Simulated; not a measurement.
# Ga: response to strain

Ga is deformed so: equal xx and yy strain of -2 %. What stress and forces result, by LAPW, PAW and all-electron datasets made for the crystal?

Computed with an electronic-structure code (DFT LDA, scalar-relativistic, unless a step's input says otherwise).

## Step 1: The starting structure

It takes space group Cmcm (No. 63, orthorhombic). The conventional cell has a = 2.900 Å, b = 8.130 Å, c = 3.170 Å, α = 90.00°, β = 90.00°, γ = 90.00°. Ga (site symmetry m2m) has 8 Ga at 2.68 to 2.90 Å as nearest neighbours.

Structure file:

```
CELL_PARAMETERS angstrom
1.45000 -4.06500 0.00000
1.45000 4.06500 0.00000
0.00000 0.00000 3.17000
ATOMIC_POSITIONS crystal
Ga 0.86700 0.13300 0.25000
Ga 0.13300 0.86700 0.75000
```

Atoms are numbered in the order of the input: Ga1, Ga2.

## Step 2: The deformed structure

Space group Cmcm before, Cmcm after.

## Step 3: Full-potential LAPW

Contents of input.yaml:

```yaml
crystal:
  lattice:
    - [1.421, -3.9837, 0.0]
    - [1.421, 3.9837, 0.0]
    - [0.0, 0.0, 3.17]
  atoms:
    - { symbol: Ga, position: [0.867, 0.133, 0.25] }
    - { symbol: Ga, position: [0.133, 0.867, 0.75] }
kpoints:
  mp_grid: { grid: [12, 12, 10] }
  band_path:
    path:
      - [0.0, 0.0, 0.0]
      - [-0.5, 0.5, 0.0]
      - [-0.2818093587, 0.7181906413, 0.0]
      - [0.2818093587, 0.2818093587, 0.0]
      - [0.0, 0.0, 0.0]
      - [0.0, 0.0, 0.5]
      - [0.2818093587, 0.2818093587, 0.5]
      - [-0.2818093587, 0.7181906413, 0.5]
      - [-0.5, 0.5, 0.5]
    npoints: 5
scf:
  occupations: { method: fermi_dirac, width: 0.08 }
hamiltonian:
  xc: lda
  pseudopotentials: { kind: all_electron, lapw: { basis_error: 0.001 } }
output:
  forces: true
  stress: true
  eigenvalues: true
```

On the command line:

```sh
dft run input.yaml --threads 1 --pin off --max-ram 3072MiB --backend cpu --events-out ev --progress --plain --runs-dir out
```

The log of the run, shortened:

```text
LAPW: plane waves up to 8.364 Å⁻¹, error target 1.0e-3 eV per atom; small_component_spin mean_spin; Ga in spheres of 1.323 Å, 21 of its electrons in bands, Dirac shells []
[...]
Pseudopotentials: kind: all_electron
Pseudopotential: Ga, LAPW, valence charge 21, Koelling and Harmon's equation, gaussian nucleus
Functional definition: SPW92
[...]
Crystal: 2 atoms, lattice volume = 35.890 Å³
Basis set: ecut = 266.5062659892659 eV, 349 PW (Γ), FFT grids on a1+a2, a2, a3, exchange–correlation at level 2
Bands: 26, of which v1, the nominal top of the filled ones, is band 21 counted from 1 (20 counted from 0)
Symmetry: 8 space group operations
Space group: Cmcm (ITA 63), of the structure as read, at distance tolerance 3.3e-5 Å
k-points: 258 of 1440
[...]
SCF iter   1: F=—  HF=-105647.858356 eV  |F-HF|=—  |Δ(HF+E_count)|=         —  Δρ=1.30e-2  dr2=3.86e-2  ethr=9.14e-5  ⟨swp⟩=3.0  Hψ=45077  notcnv=0
[...]
SCF iter   8: F=-105647.766810 eV  HF=-105647.766810 eV  |F-HF|=4.05e-9  |Δ(HF+E_count)|=   6.85e-8  Δρ=6.41e-6  dr2=1.47e-8  ethr=6.66e-10  ⟨swp⟩=2.0  Hψ=18921  notcnv=0
[...]
NSCF: frozen V_eff on 41 k-points
SCF converged after 8 iterations
Free energy (F): -105647.766810 eV
[...]
E sigma→0 (E₀):  -105647.758092 eV
Entropy (-TS):   -0.017436 eV (-8.718 meV/atom)
Fermi energy:    12.241846 eV
[...]
--- Forces (eV/Å), atoms counted from 1 ---
  atom   1  Ga     0.00000000     0.19333807     0.00000000
  atom   2  Ga     0.00000000    -0.19333807     0.00000000
[...]
--- Stress (GPa, compression-positive) ---
       -4.158073       0.000000       0.000000
        0.000000      -1.215690       0.000000
        0.000000       0.000000      -0.463588
  P = ⅓ Tr σ = -1.9458 GPa (-19.458 kbar)
--- Band table (eV; the first three rows and the last of 258) ---
  k-point 0: bands = ["-130.7380", "-130.7368", "-81.9710", "-81.9653", "-81.9582", "-81.9572", "-81.9517", "-81.9416", "-3.0716", "-3.0557", "-2.9741", "-2.9654", "-2.7380", "-2.7230", "-2.6889", "-2.6729", "-2.6635", "-2.4974", "0.6631", "9.9612", "10.7607", "14.7627", "18.6510", [...]
[...]
```

Wall time 59 s (1 thread of Arm Neoverse V1, shared host); peak memory 0.63 GiB.

Result: pressure -1.95 GPa; no gap; largest force 0.193 eV/Å.

## Step 4: PAW with frozen cores

Contents of input.yaml:

```yaml
crystal:
  lattice:
    - [1.421, -3.9837, 0.0]
    - [1.421, 3.9837, 0.0]
    - [0.0, 0.0, 3.17]
  atoms:
    - { symbol: Ga, position: [0.867, 0.133, 0.25] }
    - { symbol: Ga, position: [0.133, 0.867, 0.75] }
kpoints:
  mp_grid: { grid: [12, 12, 10] }
scf:
  occupations: { method: fermi_dirac, width: 0.08 }
hamiltonian:
  xc: lda
  pseudopotentials: { kind: paw }
output:
  forces: true
  stress: true
  eigenvalues: true
  efg: { contact_densities: true }
  write_density: true
  write_potential: true
  elf: true
  volumetric_format: npy
```

On the command line:

```sh
dft run input.yaml --threads 1 --pin off --max-ram 3072MiB --backend cpu --events-out ev --progress --plain --runs-dir out
```

The log of the run, shortened:

```text
[...]
Pseudopotentials: kind: paw
Pseudopotential: Ga, paw, valence charge 13, recommended cutoff 420 eV (normal)
[... 1 set-up line as earlier in the session ...]
[...]
Crystal: 2 atoms, lattice volume = 35.890 Å³
Basis set: ecut = 420 eV, 707 PW (Γ)
Bands: 17, of which v1, the nominal top of the filled ones, is band 13 counted from 1 (12 counted from 0)
[... 2 set-up lines as earlier in the session ...]
k-points: 258 of 1440
[...]
SCF iter   1: F=—  HF=-7413.887793 eV  |F-HF|=—  |Δ(HF+E_count)|=         —  Δρ=6.09e-3  dr2=4.79e-3  ethr=1.77e-3  ⟨swp⟩=5.2  Hψ=19813  notcnv=0
[...]
SCF iter   8: F=-7413.885399 eV  HF=-7413.885399 eV  |F-HF|=1.22e-8  |Δ(HF+E_count)|=   2.88e-7  Δρ=5.54e-6  dr2=5.10e-9  ethr=3.85e-10  ⟨swp⟩=8.8  Hψ=31423  notcnv=0
[...]
SCF converged after 8 iterations
Free energy (F): -7413.885399 eV
[...]
  atom   1  Ga     0.00000000     0.19433464     0.00000000
  atom   2  Ga     0.00000000    -0.19433464     0.00000000
[...]
--- Stress (GPa, compression-positive) ---
       -4.202043       0.000000       0.000000
        0.000000      -1.269223       0.000000
        0.000000       0.000000      -0.511683
  P = ⅓ Tr σ = -1.9943 GPa (-19.943 kbar)
--- PAW observables at the nuclei: V_zz in 10²¹ V/m², potentials from the cell's mean, atoms counted from 1 ---
  atom   1  Ga V_zz =    -2.871539   η = 0.3610   by run symmetry: allowed
            electrostatic potential = -4133.651170 V   contact ρ = 186491.292095 e/Å³
  atom   2  Ga V_zz =    -2.871539   η = 0.3610   by run symmetry: allowed
            electrostatic potential = -4133.651170 V   contact ρ = 186491.292095 e/Å³
--- Band table (eV; the first three rows and the last of 258) ---
  k-point 0: bands = ["-5.2561", "-5.2401", "-5.1585", "-5.1494", "-4.9225", "-4.9082", "-4.8735", "-4.8582", "-4.8485", "-4.6828", "-1.5023", "7.7914", "8.5951", "12.5936", "16.4791", "18.3179", "19.2658"]
[...]
```

It took 15 s on 1 thread of Arm Neoverse V1, shared host; peak memory 0.42 GiB.

In short: pressure -1.99 GPa; no gap; largest force 0.194 eV/Å; Vzz Ga1 -2.87 (η = 0.36) (10²¹ V/m²).

The fields are shown in the conventional cell of this run's space group, carried over from its grid by interpolation.

Density in a lattice plane of the grid's cell (edges 7.97 and 3.17 Å, at 0.000 of the third edge), which holds Ga.

Ten even steps from '0' (0.06 e/Å³) to '9' (46.07 e/Å³):
```
000000000000000000001100
000000000000000000005920
000000000000000000001100
000000000000000000000000
000110000000000000000000
002950000000000000000000
000110000000000000000000
000000000000000000000000
```
Columns run along the first of these edges and rows up along the second, over one cell in 24 and 8 even steps from the bottom left corner. Atoms in the plane (fractional): Ga at (0.13, 0.25), Ga at (0.87, 0.75).

ELF in the same plane.

Ten even steps from '0' (0.05) to '9' (0.49):
```
886556777753211235540026
785445688764200125520704
886556777753211235540026
975555665432123456655557
862004553211235777765568
740702552100246788654458
862004553211235777765568
975555665432123456655557
```
Columns run along the first of these edges and rows up along the second, over one cell in 24 and 8 even steps from the bottom left corner. Atoms in the plane (fractional): Ga at (0.13, 0.25), Ga at (0.87, 0.75).

Both are smooth fields of the valence electrons: close to the nuclei they are not physical.

Outside the cores ELF peaks at 0.49 on the Ga–Ga line, 1.3 Å from Ga.

## Step 5: All-electron PAW on datasets made for the crystal

input.yaml: that of step 4 with these lines changed.

```diff
@@ -14,3 +14,3 @@
   xc: lda
-  pseudopotentials: { kind: paw }
+  pseudopotentials: { kind: all_electron, datasets: crystal }
 output:
@@ -20,5 +20 @@
   efg: { contact_densities: true }
-  write_density: true
-  write_potential: true
-  elf: true
-  volumetric_format: npy
```

On the command line:

```sh
dft run input.yaml --threads 1 --pin off --max-ram 3072MiB --backend cpu --events-out ev --progress --plain --runs-dir out
```

The log of the run:

```text
hamiltonian.pseudopotentials.datasets: crystal makes datasets for this crystal and solves the spheres of its atoms anew in each pass: cutoff 260.0 eV, the density's 1040.0 eV; for an error of 0.50 meV an atom under PBE, 1.0 meV for the cell; an energy difference from a run of another recipe may be off by several times the error for the cell, under r2SCAN by more, where some 0.1 meV an atom stays at smaller errors; Ga in spheres of 1.323 Å, 13 of its electrons in bands
Engine: dft
[... 1 set-up line as earlier in the session ...]
Pseudopotential: Ga, paw, valence charge 13, recommended cutoff 260 eV (normal), Koelling and Harmon's equation, gaussian nucleus
[... 1 set-up line as earlier in the session ...]
  exchange = slater_x
  correlation = pw_c
Crystal: 2 atoms, lattice volume = 35.890 Å³
Basis set: ecut = 260 eV, 341 PW (Γ)
Bands: 17, of which v1, the nominal top of the filled ones, is band 13 counted from 1 (12 counted from 0)
[... 2 set-up lines as earlier in the session ...]
k-points: 258 of 1440
Non-local potential: Ga, projectors of the file, l = 0: 1, l = 1: 1, l = 2: 2
PAW form: soft (Blöchl's): semilocal exchange-correlation on the pseudo side does not see the compensation charge
PAW one-centre angular grid: Ga, 590 points (default); XC on its mesh's 1905 points in the sphere
Initial density: superposition of atomic densities (neutral atoms: chi_scale 0, normalization atom)
Initial wavefunctions: pseudopotential atomic-orbital guess
Functional: x = slater, c = lda
iter 1 solved again at ethr=5.67e-4 eV; its pass at ethr=1.00e-1 eV (dr2=1.47e-1 eV) is discarded
SCF iter   1: F=—  HF=-105647.820346 eV  |F-HF|=—  |Δ(HF+E_count)|=         —  Δρ=2.01e-2  dr2=1.37e-1  ethr=5.67e-4  ⟨swp⟩=3.8  Hψ=22695  notcnv=0
preconditioner: auto → Kerker (q_TF=auto, 2.586 Å⁻¹)  [metal: Δε(μ)=0.033 eV  Ē_g=16.831 eV  σ=0.080 eV  W_gap=0.10  n_scr=12 (ndim 8)  ℏωp=31.6 eV  f_vac=0.000  D(μ)=0.81/eV (n_scr^D=4)]
SCF iter   2: F=—  HF=-105647.782787 eV  |F-HF|=—  |Δ(HF+E_count)|=   3.76e-2  Δρ=1.29e-2  dr2=5.66e-2  ethr=5.25e-4  ⟨swp⟩=2.0  Hψ=7846  notcnv=0
iter 3 solved again at ethr=2.08e-5 eV; its pass at ethr=2.18e-4 eV (dr2=5.40e-3 eV) is discarded
SCF iter   3: F=—  HF=-105647.769398 eV  |F-HF|=—  |Δ(HF+E_count)|=   1.34e-2  Δρ=3.89e-3  dr2=5.42e-3  ethr=2.08e-5  ⟨swp⟩=2.0  Hψ=17958  notcnv=0
SCF iter   4: F=—  HF=-105647.767859 eV  |F-HF|=—  |Δ(HF+E_count)|=   1.54e-3  Δρ=1.57e-3  dr2=8.57e-4  ethr=2.08e-5  ⟨swp⟩=3.0  Hψ=10255  notcnv=0
SCF iter   5: F=—  HF=-105647.767492 eV  |F-HF|=—  |Δ(HF+E_count)|=   3.66e-4  Δρ=1.10e-3  dr2=4.51e-4  ethr=3.30e-6  ⟨swp⟩=2.0  Hψ=9419  notcnv=0
SCF iter   6: F=—  HF=-105647.767296 eV  |F-HF|=—  |Δ(HF+E_count)|=   1.97e-4  Δρ=2.90e-4  dr2=3.32e-5  ethr=1.73e-6  ⟨swp⟩=3.0  Hψ=9467  notcnv=0
SCF iter   7: F=—  HF=-105647.767281 eV  |F-HF|=—  |Δ(HF+E_count)|=   1.42e-5  Δρ=3.94e-5  dr2=6.81e-7  ethr=1.28e-7  ⟨swp⟩=3.0  Hψ=10593  notcnv=0
SCF iter   8: F=—  HF=-105647.767281 eV  |F-HF|=—  |Δ(HF+E_count)|=   2.17e-7  Δρ=1.16e-5  dr2=6.26e-8  ethr=2.62e-9  ⟨swp⟩=2.8  Hψ=8207  notcnv=0  defer=1
SCF iter   9: F=-105647.767281 eV  HF=-105647.767281 eV  |F-HF|=1.46e-11  |Δ(HF+E_count)|=   7.98e-8  Δρ=2.10e-6  dr2=1.85e-9  ethr=2.41e-10  ⟨swp⟩=3.0  Hψ=11262  notcnv=0  defer=1
37 of the run's printed levels, from 16.45 eV on, may lie off, as they stand: their residual norms reach 0.019 eV (residual_norms_ev in the JSON report holds each one's)
SCF 1 converged in 9 iterations: F = -105647.767281 eV  dr2 = 1.85e-9
  Residual-converged pass: ⟨swp⟩=2.0  Hψ=6470  notcnv=0  max |occ|·‖R‖ = 5.2e-6 eV (tolerance 5.3e-6 eV)  dr2=1.84e-9  dr2_onsite=2.11e-10  max |Δocc| = 8.0e-9
SCF converged after 9 iterations
Free energy (F): -105647.767281 eV
Harris-Foulkes:  -105647.767281 eV  (|F-HF|=1.46e-11)
Internal energy: -105647.749845 eV  (E = F + TS)
E sigma→0 (E₀):  -105647.758563 eV
Entropy (-TS):   -0.017437 eV (-8.718 meV/atom)
Past the cutoff: the bands carry plane waves up to 1.75 times it, of which those up to 1.5 times it add -0.000218 eV an atom, each by itself; the spheres take 0.000436 eV an atom off the energy for waves past 1.75 times it
By the cutoff:   a pressure is off by up to 0.009 GPa (1.2 times the spheres' own share and the shells' term, over an atom's volume, and 0.004 GPa: a bound that held against runs at twice the plane waves)
Past the cutoffs: a stress includes 0.0017 GPa for waves and charges beyond them, in addition to the slope of what the spheres take
In the spheres:  the bands' charges fall short by 2.2e-6 e at most (sound up to 1e-3)
Fermi energy:    12.241880 eV
--- Per-component energies (eV) ---
  The terms above E_closure are by the made datasets' own strengths, without shells solved beside the bands.
--- Forces (eV/Å), atoms counted from 1 ---
  atom   1  Ga     0.00000000     0.19332011     0.00000000
  atom   2  Ga     0.00000000    -0.19332011     0.00000000
  max |Σ_I F_I| component: 0.00e0 eV/Å
--- Stress (GPa, compression-positive) ---
       -4.160901       0.000000       0.000000
        0.000000      -1.216240       0.000000
        0.000000       0.000000      -0.465473
  P = ⅓ Tr σ = -1.9475 GPa (-19.475 kbar)
--- PAW observables at the nuclei: V_zz in 10²¹ V/m², potentials from the cell's mean, atoms counted from 1 ---
  atom   1  Ga V_zz =    -2.872870   η = 0.3566   by run symmetry: allowed
            electrostatic potential = -4130.228938 V   contact ρ = 186557.905459 e/Å³
  atom   2  Ga V_zz =    -2.872870   η = 0.3566   by run symmetry: allowed
            electrostatic potential = -4130.228938 V   contact ρ = 186557.905459 e/Å³
--- Band table (eV; the first three rows and the last of 258) ---
  k-point 0: bands = ["-3.0711", "-3.0557", "-2.9738", "-2.9656", "-2.7382", "-2.7223", "-2.6892", "-2.6722", "-2.6634", "-2.4974", "0.6631", "9.9611", "10.7608", "14.7628", "18.6510", "20.4889", "21.4367"]
  k-point 1: bands = ["-3.0650", "-3.0511", "-2.9731", "-2.9476", "-2.7581", "-2.7523", "-2.6644", "-2.6622", "-2.6554", "-2.5152", "0.8151", "10.1408", "10.6828", "13.5217", "20.3613", "20.6289", "21.5635"]
  k-point 2: bands = ["-3.0768", "-2.9972", "-2.9745", "-2.9077", "-2.7930", "-2.7924", "-2.6708", "-2.6299", "-2.6286", "-2.5617", "1.2735", "9.8389", "10.6727", "12.4573", "20.1132", "20.1849", "21.0372"]
  k-point 257: bands = ["-2.9977", "-2.9977", "-2.9219", "-2.9219", "-2.7608", "-2.7608", "-2.6812", "-2.6812", "-2.6560", "-2.6560", "6.4168", "6.4168", "7.7981", "7.7981", "22.1680", "22.1680", "24.1112"]
  guard bands above this table: 0 of the run's 17 bands, where the rule asks 2: the bands that hold charge and the lowest empty level above them stay in the table. A level can be missing at the table's top as with no guard band: raise scf.n_extra_bands
```

It took 52 s on 1 thread of Arm Neoverse V1, shared host; peak memory 0.59 GiB.

This run gives: pressure -1.95 GPa; largest force 0.193 eV/Å; Vzz Ga1 -2.87 (η = 0.36) (10²¹ V/m²).

## Step 6: Stress and forces compared

Stress (GPa, compression positive):

| method | xx | yy | zz | yz | xz | xy |
| --- | --- | --- | --- | --- | --- | --- |
| LAPW | -4.16 | -1.22 | -0.46 | 0.00 | 0.00 | 0.00 |
| PAW | -4.20 | -1.27 | -0.51 | 0.00 | 0.00 | 0.00 |
| crystal datasets | -4.16 | -1.22 | -0.47 | 0.00 | 0.00 | 0.00 |

Forces (eV/Å):

| atom | LAPW x | LAPW y | LAPW z | PAW x | PAW y | PAW z | crystal datasets x | crystal datasets y | crystal datasets z |
| --- | --- | --- | --- | --- | --- | --- | --- | --- | --- |
| Ga1 | 0.000 | 0.193 | 0.000 | 0.000 | 0.194 | 0.000 | 0.000 | 0.193 | 0.000 |
| Ga2 | 0.000 | -0.193 | 0.000 | 0.000 | -0.194 | 0.000 | 0.000 | -0.193 | 0.000 |

```
          method  pressure (GPa)  largest force (eV/Å)  Vzz Ga1 (10²¹ V/m²)  SCF cycles, all passes
            LAPW           -1.95                 0.193                    –                       8
             PAW           -1.99                 0.194                -2.87                       8
crystal datasets           -1.95                 0.193                -2.87                       9
```

## Step 7: What came out

| quantity | value |
| --- | --- |
| pressure | LAPW -1.95, PAW -1.99, crystal datasets -1.95 GPa |
| largest shear or deviatoric stress (LAPW) | 2.21 GPa |

What this shows: The largest part of the stress beyond the pressure is 2.21 GPa in size, in the xx component; the atoms are carried along and not relaxed. No run of the undeformed cell stands beside it, so the pressure holds what the given cell had before the change. PAW: stress within 0.05 GPa of LAPW, forces within 1 meV/Å. Crystal datasets: stress within 0.01 GPa of LAPW, forces within 1 meV/Å.
